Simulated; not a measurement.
## MnIr: equation of state with PBEsol

MnIr:

```
CELL_PARAMETERS angstrom
1.32460 0.76476 4.23986
-1.32460 0.76476 4.23986
0.00000 -1.52951 4.23986
ATOMIC_POSITIONS crystal
Ir 0.00000 0.00000 0.00000
Mn 0.50000 0.50000 0.50000
```

The cell comes from a database or a generator and needn't be the stable form of this composition.

* Program: an electronic-structure code
* Task: equation of state
* Functional: PBEsol
* Potentials or basis: built-in PAW
* Cutoff: 420 eV
* Density cutoff: 1680 eV
* k mesh: 12 × 12 × 12
* Occupations: fermi-dirac, width 0.05 eV
* Spin: collinear spin, ferromagnetic start
* Starting moments: [0.6, 4.0] μB

| Item | Value |
| --- | --- |
| Equilibrium volume | 12.52 Å³/atom |
| Bulk modulus at fixed shape and positions | 293 GPa |
| Pressure derivative of the bulk modulus | 5.3 (rough: it moves with the points fitted) |

Energy against volume, from the lowest point:
```csv
volume (Å³/atom),energy (meV/atom)
12.112,12.37
12.369,1.10
12.627,0.00
12.885,8.22
13.143,24.69
13.400,48.30
13.658,77.82
```


Caveat: the cell was scaled at fixed shape and fractional positions, which overstates the stiffness of a crystal with free parameters, most of all of layers and chains. The run has no spin-orbit coupling, so splittings on Ir are missing.

Cost: a run of the PBEsol equation of state behind this (2 atoms in its input) took 3.5 min (wall time) on one thread of Intel Xeon at 2.3 GHz. The host was shared with other jobs. The program was a development build.
